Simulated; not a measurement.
**TiI3: a trial structure relaxed**

Aim: relax TiI3 from this start, structure reported for this formula (P6_3/mcm, No. 193), and see where it ends.

Program: an electronic-structure code. Level of theory: DFT PBE, scalar-relativistic, plane waves, PAW. These are calculated values, not measurements.

**1. Starting point**

The structure is hexagonal, space group P6_3/mcm (No. 193). Conventional cell: a = 7.142 Å, b = 7.142 Å, c = 6.510 Å, α = 90.00°, β = 90.00°, γ = 120.00°. Ti (site symmetry -3m) is surrounded by 6 I at 2.79 Å. Around I (site symmetry m2m) lie 2 Ti at 2.79 Å.

Structure file:

```xyz
8
Lattice="7.1416 0.0000 0.0000 -3.5708 6.1848 0.0000 0.0000 0.0000 6.5102" Properties=species:S:1:pos:R:3 pbc="T T T"
Ti    0.0000    0.0000    0.0000
Ti    0.0000    0.0000    3.2551
I     2.2642    0.0000    1.6276
I     1.1321    1.9609    4.8826
I    -1.1321    1.9609    1.6276
I     4.8774    0.0000    4.8826
I     2.4387    4.2239    1.6276
I    -2.4387    4.2239    4.8826
```

**2. A first look at the start**

The input, input.yaml:

```yaml
crystal:
  lattice:
    - [7.1416012888, 0.0, 0.0]
    - [-3.5708006444, 6.1848081398, 0.0]
    - [0.0, 0.0, 6.5102]
  atoms:
    - { symbol: Ti, position: [0.0, 0.0, 0.0], spin: 1.0 }
    - { symbol: Ti, position: [0.0, 0.0, 0.5], spin: 1.0 }
    - { symbol: I, position: [0.31705, 0.0, 0.25] }
    - { symbol: I, position: [0.31705, 0.31705, 0.75] }
    - { symbol: I, position: [0.0, 0.31705, 0.25] }
    - { symbol: I, position: [0.68295, 0.0, 0.75] }
    - { symbol: I, position: [0.68295, 0.68295, 0.25] }
    - { symbol: I, position: [0.0, 0.68295, 0.75] }
basis:
  ecutwfc: 420
kpoints:
  mp_grid: { grid: [3, 3, 4] }
hamiltonian:
  xc: pbe
scf:
  occupations: { method: gaussian, width: 0.1 }
  lower_state_search: "off"
output:
  forces: true
  stress: true
  eigenvalues: true
  populations: true
magnetization:
  spin_polarized: true
```

The run is started by

```sh
$ dft run input.yaml --threads 1 --pin off --max-ram 2560MiB --backend cpu --events-out ev --progress --plain --runs-dir out
```

What it wrote, cut to the lines that bear on the results:

```text
Warning: RAYON_NUM_THREADS=1 ignored (pool sized by the plan → 1); use --threads N
[...]
Pseudopotentials: kind: paw
Pseudopotential: Ti, paw, valence charge 12, recommended cutoff 420 eV (normal), Ti.paw
Pseudopotential: I, paw, valence charge 17, recommended cutoff 420 eV (normal), I.paw
Functional definition: PBE
[...]
Crystal: 8 atoms, lattice volume = 287.552 Å³
Basis set: ecut = 420 eV, 5631 PW (Γ), exchange–correlation on 96×96×90 points (8 copies of the dense FFT grid, shifted against one another)
Bands: 77, of which v1, the nominal top of the filled ones, is band 63 counted from 1 (62 counted from 0)
Symmetry: 24 space group operations
Space group: P63/mcm (ITA 193), of the structure as read, at distance tolerance 6.6e-5 Å
[...]
  atom   6  I      0.01221414    -0.00000000     0.00000000
  atom   7  I      0.00610707     0.01057775     0.00000000
  atom   8  I     -0.00610707     0.01057775     0.00000000
[...]
--- Stress (GPa, compression-positive) ---
        1.121016      -0.000000       0.000000
       -0.000000       1.121016       0.000000
        0.000000       0.000000       0.024548
  P = ⅓ Tr σ = 0.7555 GPa (7.555 kbar)
--- Band table (eV; the first three rows and the last of 18) ---
[...]
--- Löwdin populations: 8 sites ---
  site symbol       q [e]    m [muB]
     0     Ti     11.3656     0.2842
     1     Ti     11.3656     0.2842
     2      I     17.1453    -0.0134
     3      I     17.1453    -0.0134
     4      I     17.1453    -0.0134
     5      I     17.1453    -0.0134
     6      I     17.1453    -0.0134
     7      I     17.1453    -0.0134
  spilling = 0.003150 (of n_electrons = 126.000000)
```

Wall time 41 s (1 thread of Intel Xeon Platinum 8488C (Sapphire Rapids), shared host); peak memory 0.78 GiB.

Per atom:

```tsv
atom	moment in the atom's sphere (μB)	Löwdin electrons
Ti1	0.24	11.37
Ti2	0.24	11.37
I3	-0.01	17.15
I4	-0.01	17.15
I5	-0.01	17.15
I6	-0.01	17.15
I7	-0.01	17.15
I8	-0.01	17.15
```

The Löwdin counts miss 0.40 of the 126 electrons, which the atomic orbitals do not span, so they are no charges.

The probe gives pressure 0.8 GPa, largest force 0.01 eV/Å, gap on this mesh none (metal). By this gap the next run takes a mesh of 6×6×6.

**3. Relaxing cell and atoms**

Edit input.yaml of step 2 so:

```diff
@@ -6,4 +6,4 @@
   atoms:
-    - { symbol: Ti, position: [0.0, 0.0, 0.0], spin: 1.0 }
-    - { symbol: Ti, position: [0.0, 0.0, 0.5], spin: 1.0 }
+    - { symbol: Ti, position: [0.0, 0.0, 0.0], spin: 0.26 }
+    - { symbol: Ti, position: [0.0, 0.0, 0.5], spin: 0.26 }
     - { symbol: I, position: [0.31705, 0.0, 0.25] }
@@ -17,3 +17,3 @@
 kpoints:
-  mp_grid: { grid: [3, 3, 4] }
+  mp_grid: { grid: [6, 6, 6] }
 hamiltonian:
@@ -22,3 +22,2 @@
   occupations: { method: gaussian, width: 0.1 }
-  lower_state_search: "off"
 output:
@@ -30 +29,6 @@
   spin_polarized: true
+relax:
+  adjacent_minimum: "off"
+  f_tol: 0.01
+  max_steps: 80
+  cell: { stress_tol: 0.05 }
```

The run is started by

```sh
$ dft run input.yaml --threads 1 --pin off --max-ram 2560MiB --backend cpu --events-out ev --progress --plain --runs-dir out
```

What it wrote:

```text
Warning: RAYON_NUM_THREADS=1 ignored (pool sized by the plan → 1); use --threads N
Engine: dft, x86_64-unknown-linux-gnu
[... 4 set-up lines as earlier in the session ...]
  parameter kappa = 0.804
  parameter beta = 0.06672455060314922
  exchange = pbe_x(kappa = kappa, mu = beta*pi^2/3)
  correlation = pbe_c(beta = beta)
Crystal: 8 atoms, lattice volume = 287.552 Å³
Basis set: ecut = 420 eV, 5631 PW (Γ), exchange–correlation on 96×96×90 points (8 copies of the dense FFT grid, shifted against one another)
Bands: 76, of which v1, the nominal top of the filled ones, is band 63 counted from 1 (62 counted from 0)
[... 2 set-up lines as earlier in the session ...]
Magnetic group: BNS 193.253 (UNI 1483), of the structure as read, at distance tolerance 6.6e-5 Å
k-points: 28 of 216
Non-local potential: Ti, projectors of the file, l = 0: 3, l = 1: 2, l = 2: 3, l = 3: 1
Non-local potential: I, projectors of the file, l = 0: 2, l = 1: 2, l = 2: 2, l = 3: 2
PAW form: soft (Blöchl's): semilocal exchange-correlation on the pseudo side does not see the compensation charge
PAW one-centre angular grid: Ti, 590 points (default); XC on 64 Gauss nodes
PAW one-centre angular grid: I, 590 points (default); XC on 64 Gauss nodes
Initial density: superposition of atomic densities (chi_scale 0.1, normalization cell, long waves kept (reshape's long-wave potential 0.04 eV rms))
Starting moments: Σ|m| = 0.52 μB on 2 of 8 sites
Initial wavefunctions: pseudopotential atomic-orbital guess
Functional: x = pbe(κ = 0.804, μ = 0.2195149727645171), c = pbe(β = 0.06672455060314922)
SCF iter   1: F=—  HF=-50085.825620 eV  |F-HF|=—  |Δ(HF+E_count)|=         —  Δρ=2.83e-2 (↑2.83e-2 ↓2.49e-2)  dr2=2.94e1  dr2_m=3.38e-2  M=0.686 μB ∫|m|=0.766 μB  β_m=0.30  ethr=3.10e-3  ⟨swp⟩=9.2  Hψ=20556  notcnv=0
Mixer restart at iter 1: flushing history
preconditioner: auto → Kerker (q_TF=auto, 2.378 Å⁻¹)  [metal: Δε(μ)=0.002 eV  Ē_g=7.321 eV  σ=0.100 eV  W_gap=0.01  n_scr=70 (ndim 8)  ℏωp=15.5 eV  f_vac=0.073  D(μ)=11.01/eV (n_scr^D=82)]
spin=Collinear: Kerker preconditioning applied to the charge; magnetization (m = ρ↑ − ρ↓) channel mixes plain (no charge-response kernel on spin).
SCF iter   2: F=—  HF=-50085.457802 eV  |F-HF|=—  |Δ(HF+E_count)|=   3.68e-1  Δρ=1.77e-2 (↑1.77e-2 ↓1.59e-2)  dr2=1.53e1  dr2_m=1.39e-2  M=0.687 μB ∫|m|=0.800 μB  β_m=0.56  ethr=3.10e-3  ⟨swp⟩=3.2  Hψ=6667  notcnv=0  defer=222
SCF iter   3: F=—  HF=-50083.090890 eV  |F-HF|=—  |Δ(HF+E_count)|=    2.37e0  Δρ=5.31e-3 (↑5.31e-3 ↓5.06e-3)  dr2=1.35e0  dr2_m=7.48e-4  M=0.713 μB ∫|m|=0.860 μB  β_m=0.71  ethr=3.10e-3  ⟨swp⟩=4.2  Hψ=6937  notcnv=0  defer=225
SCF iter   4: F=—  HF=-50083.083703 eV  |F-HF|=—  |Δ(HF+E_count)|=   7.19e-3  Δρ=3.33e-3 (↑3.33e-3 ↓3.16e-3)  dr2=2.10e-1  dr2_m=5.70e-4  M=0.749 μB ∫|m|=0.862 μB  β_m=0.85  ethr=1.07e-3  ⟨swp⟩=2.7  Hψ=6364  notcnv=0  defer=224
SCF iter   5: F=—  HF=-50083.112980 eV  |F-HF|=—  |Δ(HF+E_count)|=         —  Δρ=3.02e-3 (↑3.02e-3 ↓9.61e-4)  dr2=6.79e-2  dr2_m=6.46e-3  M=0.891 μB ∫|m|=1.004 μB  β_m=0.85  ethr=1.67e-4  ⟨swp⟩=3.0  Hψ=8579  notcnv=0  defer=224
Mixer restart at iter 5: flushing history
SCF iter   6: F=—  HF=-50083.126717 eV  |F-HF|=—  |Δ(HF+E_count)|=   1.37e-2  Δρ=8.11e-4 (↑7.51e-4 ↓8.11e-4)  dr2=2.13e-2  dr2_m=4.93e-4  M=0.916 μB ∫|m|=1.035 μB  β_m=0.92  ethr=5.39e-5  ⟨swp⟩=2.1  Hψ=8745  notcnv=0  defer=224
SCF iter   7: F=—  HF=-50083.126392 eV  |F-HF|=—  |Δ(HF+E_count)|=   3.24e-4  Δρ=4.96e-4 (↑4.96e-4 ↓3.25e-4)  dr2=6.52e-3  dr2_m=1.28e-4  M=0.937 μB ∫|m|=1.062 μB  β_m=0.96  ethr=1.69e-5  ⟨swp⟩=2.0  Hψ=6540  notcnv=0  defer=224
SCF iter   8: F=—  HF=-50083.127779 eV  |F-HF|=—  |Δ(HF+E_count)|=   1.39e-3  Δρ=4.18e-4 (↑4.18e-4 ↓2.46e-4)  dr2=2.11e-3  dr2_m=3.03e-5  M=0.945 μB ∫|m|=1.072 μB  β_m=0.98  ethr=5.17e-6  ⟨swp⟩=2.0  Hψ=5847  notcnv=0  defer=224
SCF iter   9: F=—  HF=-50083.128021 eV  |F-HF|=—  |Δ(HF+E_count)|=   2.43e-4  Δρ=2.75e-4 (↑2.75e-4 ↓1.43e-4)  dr2=1.10e-3  dr2_m=1.56e-5  M=0.948 μB ∫|m|=1.077 μB  β_m=0.92  ethr=1.67e-6  ⟨swp⟩=2.1  Hψ=7873  notcnv=0  defer=224
SCF iter  10: F=—  HF=-50083.128242 eV  |F-HF|=—  |Δ(HF+E_count)|=   2.20e-4  Δρ=1.61e-4 (↑1.61e-4 ↓8.12e-5)  dr2=4.34e-4  dr2_m=5.50e-6  M=0.950 μB ∫|m|=1.078 μB  β_m=0.96  ethr=8.76e-7  ⟨swp⟩=1.9  Hψ=4733  notcnv=0  defer=224
SCF iter  11: F=—  HF=-50083.128273 eV  |F-HF|=—  |Δ(HF+E_count)|=   3.12e-5  Δρ=3.58e-5 (↑2.67e-5 ↓3.58e-5)  dr2=2.90e-5  dr2_m=1.15e-7  M=0.949 μB ∫|m|=1.077 μB  β_m=0.98  ethr=3.45e-7  ⟨swp⟩=2.1  Hψ=5498  notcnv=0  defer=224
SCF iter  12: F=—  HF=-50083.128286 eV  |F-HF|=—  |Δ(HF+E_count)|=   1.34e-5  Δρ=8.40e-6 (↑8.40e-6 ↓4.86e-6)  dr2=7.85e-7  dr2_m=3.06e-8  M=0.948 μB ∫|m|=1.076 μB  β_m=0.99  ethr=2.30e-8  ⟨swp⟩=2.0  Hψ=5964  notcnv=0  defer=224
SCF iter  13: F=—  HF=-50083.128287 eV  |F-HF|=—  |Δ(HF+E_count)|=   4.56e-7  Δρ=2.02e-6 (↑1.74e-6 ↓2.02e-6)  dr2=1.02e-7  dr2_m=4.83e-10  M=0.948 μB ∫|m|=1.076 μB  β_m=1.00  ethr=6.23e-10  ⟨swp⟩=2.0  Hψ=6168  notcnv=0  defer=224
SCF iter  14: F=-50083.128287 eV  HF=-50083.128287 eV  |F-HF|=3.27e-10  |Δ(HF+E_count)|=   5.34e-8  Δρ=9.27e-7 (↑6.63e-7 ↓9.27e-7)  dr2=8.81e-9  dr2_m=5.85e-10  M=0.948 μB ∫|m|=1.076 μB  ethr=7.94e-11  ⟨swp⟩=14.1  Hψ=19949  notcnv=0
SCF 1 converged in 14 iterations: F = -50083.128287 eV  dr2 = 8.81e-9
relax step   1: F+E_penalty+E_count = -50083.12828663 eV  Δ(F+E_penalty+E_count) = +0.000e0 eV  max|allowed force component| = 1.445e-2 eV/Å  Δτ_max = 0.0000 Å  P = +0.815 GPa  Ω = 287.552 Å³  (14 SCF iters, dr2 threshold 1.00e-7 eV, accepted)
[... from here on, the SCF cycles and remarks between the steps are left out ...]
relax step   2: F+E_penalty+E_count = -50083.23274626 eV  Δ(F+E_penalty+E_count) = -1.045e-1 eV  max|allowed force component| = 1.010e-1 eV/Å  Δτ_max = 0.1113 Å  P = +0.490 GPa  Ω = 316.749 Å³  energy of the carried Pulay correction = -2.748e-3 eV  (9 SCF iters, dr2 threshold 8.00e-7 eV, accepted)
relax step   3: F+E_penalty+E_count = -50083.25446469 eV  Δ(F+E_penalty+E_count) = -2.172e-2 eV  max|allowed force component| = 3.503e-2 eV/Å  Δτ_max = 0.0210 Å  P = -0.024 GPa  Ω = 328.051 Å³  energy of the carried Pulay correction = -3.742e-3 eV  (8 SCF iters, dr2 threshold 8.00e-7 eV, accepted)
relax step   4: F+E_penalty+E_count = -50083.25882865 eV  Δ(F+E_penalty+E_count) = -4.364e-3 eV  max|allowed force component| = 6.010e-3 eV/Å  Δτ_max = 0.0286 Å  P = +0.003 GPa  Ω = 336.060 Å³  energy of the carried Pulay correction = -4.425e-3 eV  (8 SCF iters, dr2 threshold 7.67e-8 eV, accepted)
relax step   5: F+E_penalty+E_count = -50083.25885669 eV  Δ(F+E_penalty+E_count) = -2.803e-5 eV  max|allowed force component| = 8.602e-4 eV/Å  Δτ_max = 0.0077 Å  P = +0.004 GPa  Ω = 338.320 Å³  energy of the carried Pulay correction = -4.614e-3 eV  (11 SCF iters, accepted)
relax step   6: F+E_penalty+E_count = -50083.26752713 eV  Δ(F+E_penalty+E_count) = -8.670e-3 eV  max|allowed force component| = 8.076e-4 eV/Å  Δτ_max = 0.0000 Å  P = +0.058 GPa  Ω = 338.320 Å³  stress off target by 7.75e-2 GPa  SCF on the basis re-selected at this cell (its energy is not comparable with the rows above)  (13 SCF iters)
relax step   7: F+E_penalty+E_count = -50083.26914453 eV  Δ(F+E_penalty+E_count) = -1.617e-3 eV  max|allowed force component| = 1.065e-2 eV/Å  Δτ_max = 0.0188 Å  P = -0.007 GPa  Ω = 345.048 Å³  energy of the carried Pulay correction = -6.172e-4 eV  (9 SCF iters, dr2 threshold 1.50e-8 eV, accepted)
relax step   8: F+E_penalty+E_count = -50083.26961376 eV  Δ(F+E_penalty+E_count) = -4.692e-4 eV  max|allowed force component| = 2.600e-3 eV/Å  Δτ_max = 0.0261 Å  P = +0.011 GPa  Ω = 353.438 Å³  energy of the carried Pulay correction = -1.540e-3 eV  (10 SCF iters, dr2 threshold 7.09e-9 eV, accepted)
relax step   9: F+E_penalty+E_count = -50083.26937588 eV  Δ(F+E_penalty+E_count) = +2.379e-4 eV  max|allowed force component| = 2.247e-3 eV/Å  Δτ_max = 0.0090 Å  P = +0.007 GPa  Ω = 356.597 Å³  energy of the carried Pulay correction = -1.936e-3 eV  (11 SCF iters, accepted)
relax step  10: F+E_penalty+E_count = -50083.27070015 eV  Δ(F+E_penalty+E_count) = -1.324e-3 eV  max|allowed force component| = 2.171e-3 eV/Å  Δτ_max = 0.0000 Å  P = -0.004 GPa  Ω = 356.597 Å³  stress off target by 8.54e-3 GPa  SCF on the basis re-selected at this cell (its energy is not comparable with the rows above)  (11 SCF iters)
basis re-selected at this cell: Δ(F+E_penalty+E_count) = -1.324e-3 eV, ΔP = -0.011 GPa vs the last step (what re-selecting the basis moved, of the pressure what is left beyond the Pulay correction that the steps carried, after the strain that the cell walked since its last selection, with what the two solves' SCF thresholds leave and, on support functions, any second-order correction that the steps lacked; it is no measure of the basis error at this ecutwfc). This SCF's stress stands 8.54e-3 GPa from its target on what of the cell is left free (relax.cell.stress_tol is 5.00e-2 GPa) and its largest allowed force component is 2.17e-3 eV/Å (relax.f_tol is 1.00e-2 eV/Å): within both
an SCF from antiferromagnetic starting moments (-0.43, 0.43, 0.00, 0.00, 0.00, 0.00, 0.00, 0.00 Bohr magnetons, atom by atom) was not made, so that it is not known whether that order lies lower: the deck asks for what bars it, or types moments that do (magnetization.spin_polarized, in the input reference, names some of the keys), or the run goes by scf.lower_state_search: light, the default, which as a rule tries one only behind a close that has lost an order of both signs, or on which an open d or half-filled 4f shell of a PAW file has lost a moment that was set nearer to Hund's than to what is left; or, under a Hubbard U, one that names an f shell that the input leaves bare beside given moments, or a larger moment for a shell of low spin that is given one. standard, with a start from the atoms, tries one behind each close (in a relaxation, ahead of its steps or at their end). To set out from that order, type those moments (crystal.atoms[].spin; where shells were raised to Hund's moment, beside crystal.symmetry.detect: false) under scf.lower_state_search: light. The bands of the close that named these starting moments, or of the one ahead of a search that led to it (under cold or Methfessel-Paxton smearing those of the Gaussian ahead of it) read a cost of +1.79 meV for the turn to them, carried on from a small turn (+1.79 by the pairs of d shells alone)
SCF converged after 11 iterations
Magnetization: 0.9301 μB (63.4651 up, 62.5349 down)
Absolute magnetization: 1.0670 μB (∫|ρ↑−ρ↓|, with the PAW one-centre terms)
Spin contamination: 0.0086 ħ² per cell (⟨S²⟩ above its minimum at these occupations)
Per-site moments (μB) at R_I (Å): [(0.4146087793342359, 1.153411592258735), (0.414608779334236, 1.153411592258735), (-0.007657761857005507, 1.1534115922587354), (-0.007657761857005359, 1.153411592258735), (-0.007657761857005214, 1.153411592258735), (-0.007657761857005544, 1.1534115922587351), (-0.007657761857005454, 1.1534115922587356), (-0.007657761857005547, 1.1534115922587356)]
Free energy (F): -50083.270700 eV
Harris-Foulkes:  -50083.270700 eV  (|F-HF|=1.27e-9)
Internal energy: -50083.207694 eV  (E = F + TS)
E sigma→0 (E₀):  -50083.239197 eV
Entropy (-TS):   -0.063006 eV (-7.876 meV/atom)
Fermi energy:    4.811680 eV
--- Per-component energies (eV) ---
  E_band       = -3030.459570
  E_kinetic    = 1671.780928
  E_local      = -18615.350206  (includes V_loc(G=0)·N_el)
  E_nonlocal   = -527.107330
  E_hartree    = 9145.953171
  E_xc         = -960.356522
  E_vxc        = -1011.317311  (∫ρ·V_xc dr)
  E_paw        = -30992.559879  (= ΣΔE_a)
  E_vpaw       = -2840.372920  (= ΣTr[D̂ρ^β])
  E_aug_tail   = 0.000133  (compensation charges beyond the density's cutoff)
  E_ewald      = -9805.567988
  E_smearing   = -0.063006  (= −TS)
  E_closure    = 0.000000  (closes the sum)
  Σ components = -50083.270700   (vs F -50083.270700, Δ=0.00e0)
--- Forces (eV/Å), atoms counted from 1 ---
  atom   1  Ti    -0.00000000    -0.00000000     0.00000000
  atom   2  Ti    -0.00000000     0.00000000     0.00000000
  atom   3  I      0.00217102     0.00000000     0.00000000
  atom   4  I      0.00108551     0.00188016    -0.00000000
  atom   5  I     -0.00108551     0.00188016     0.00000000
  atom   6  I     -0.00217102    -0.00000000    -0.00000000
  atom   7  I     -0.00108551    -0.00188016     0.00000000
  atom   8  I      0.00108551    -0.00188016     0.00000000
  max |Σ_I F_I| component: 4.34e-19 eV/Å
--- Stress (GPa, compression-positive) ---
       -0.001228      -0.000000       0.000000
       -0.000000      -0.001228      -0.000000
        0.000000      -0.000000      -0.008539
  P = ⅓ Tr σ = -0.0037 GPa (-0.037 kbar)
--- Band table (eV; the first three rows and the last of 56) ---
  k-point 0 ↑: bands = ["-53.4813", "-53.4715", "-40.5824", "-40.5824", "-40.5819", "-40.5818", "-40.5815", "-40.5815", "-40.5782", "-40.5780", "-40.5773", "-40.5773", "-40.5770", "-40.5770", "-40.5236", "-40.5236", "-40.5235", "-40.5235", "-40.5227", "-40.5225", "-40.5036", "-40.5033", "-40.5033", "-40.5025", "-40.5025", "-40.5019", "-40.4930", "-40.4929", "-40.4929", "-40.4928", "-40.4928", "-40.4927", "-29.8195", "-29.8195", "-29.8033", "-29.8033", "-29.6068", "-29.4837", "-8.8069", "-8.1334", "-8.1334", "-8.0047", "-7.9854", "-7.9854", "-0.4158", "-0.1722", "0.7294", "0.7294", "0.9760", "1.3091", "1.3091", "1.5208", "1.5208", "1.6820", "1.6820", "1.8522", "1.8522", "2.0271", "2.9629", "2.9629", "3.1523", "3.3989", "3.8383", "4.8901", "4.8901", "5.0440", "5.0440", "5.8814", "5.8814", "5.9686", "6.6098", "6.6098", "8.1653", "8.5490", "9.1773", "10.3537"]
[... 3 lines left out ...]
--- Relaxed structure (8 steps of the walk, 8 accepted, 2 SCFs on fresh bases) ---
  F+E_penalty+E_count = -50083.27070015 eV   max|allowed force component| = 2.171e-3 eV/Å   (the final SCF, on the basis selected at the relaxed cell)
  cell:  # Å, volume = 356.5969 Å³
    - [7.946712077674918, -1.3892255833357472e-33, 5.904208729176927e-34]
    - [-3.973356038837459, 6.882054535827095, -7.463746789923511e-34]
    - [8.864812272244193e-34, -4.432406136122096e-34, 6.520365528613402]
  atoms:
    - { symbol: Ti, position: [-4.982645308629425e-19, -5.2590257352131315e-19, 9.632946242200734e-35] }
    - { symbol: Ti, position: [-4.982645308629426e-19, -5.2590257352131315e-19, 0.5] }
    - { symbol: I, position: [0.2858841640625203, -5.259025735213131e-19, 0.25] }
    - { symbol: I, position: [0.2858841640625203, 0.2858841640625203, 0.7499999999999999] }
    - { symbol: I, position: [-1.9837642709213763e-35, 0.2858841640625203, 0.25] }
    - { symbol: I, position: [0.7141158359374796, -5.25902573521313e-19, 0.7499999999999999] }
    - { symbol: I, position: [0.7141158359374795, 0.7141158359374794, 0.25] }
    - { symbol: I, position: [-1.1102230246251565e-16, 0.7141158359374794, 0.7499999999999999] }
--- Löwdin populations: 8 sites ---
  site symbol       q [e]    m [muB]
     0     Ti     11.3459     0.4990
     1     Ti     11.3459     0.4990
     2      I     17.1541    -0.0146
     3      I     17.1541    -0.0146
     4      I     17.1541    -0.0146
     5      I     17.1541    -0.0146
     6      I     17.1541    -0.0146
     7      I     17.1541    -0.0146
  spilling = 0.003044 (of n_electrons = 126.000000)
```

Run time: 15 min. Hardware: 1 thread of Intel Xeon Platinum 8488C (Sapphire Rapids), shared host; peak memory 1.3 GiB.

Step by step:

| step | E - E(step 1) (eV/cell) | largest force component (eV/Å) | pressure (GPa) | volume (Å³) |
| --- | --- | --- | --- | --- |
| 1 | 0.0000 | 0.0144 | 0.81 | 287.55 |
| 2 | -0.1045 | 0.1010 | 0.49 | 316.75 |
| 3 | -0.1262 | 0.0350 | -0.02 | 328.05 |
| 4 | -0.1305 | 0.0060 | 0.00 | 336.06 |
| 5 | -0.1306 | 0.0009 | 0.00 | 338.32 |
| 6 | -0.1392 | 0.0008 | 0.06 | 338.32 |
| 7 | -0.1409 | 0.0107 | -0.01 | 345.05 |
| 8 | -0.1413 | 0.0026 | 0.01 | 353.44 |
| 9 | -0.1411 | 0.0022 | 0.01 | 356.60 |
| 10 | -0.1424 | 0.0022 | 0.00 | 356.60 |

Step 1 is the start. Steps 6, 10 each repeat the geometry before them on a plane-wave basis chosen anew, so the energy can jump there without any move.

|  | before | after | change |
| --- | --- | --- | --- |
| a (Å) | 7.142 | 7.947 | +11.3 % |
| b (Å) | 7.142 | 7.947 | +11.3 % |
| c (Å) | 6.510 | 6.520 | +0.2 % |
| volume (Å³/atom) | 35.94 | 44.57 | +24.0 % |
| shortest distance (Å) | 2.788 | 2.796 | +0.3 % |
| space group (0.01 Å) | P6_3/mcm | P6_3/mcm | same |

The end holds layers, chains or molecules that no bond joins, and this functional has no dispersion term, so the space between them comes out too large.

Forces and stress were held to the start's 24 operations: a distortion of lower symmetry was not tested.

Per atom:

```tsv
atom	moment in the atom's sphere (μB)	Löwdin electrons
Ti1	0.41	11.35
Ti2	0.41	11.35
I3	-0.01	17.15
I4	-0.01	17.15
I5	-0.01	17.15
I6	-0.01	17.15
I7	-0.01	17.15
I8	-0.01	17.15
```

The Löwdin counts miss 0.38 of the 126 electrons, which the atomic orbitals do not span, so they are no charges.

[end of part 1 of 3]
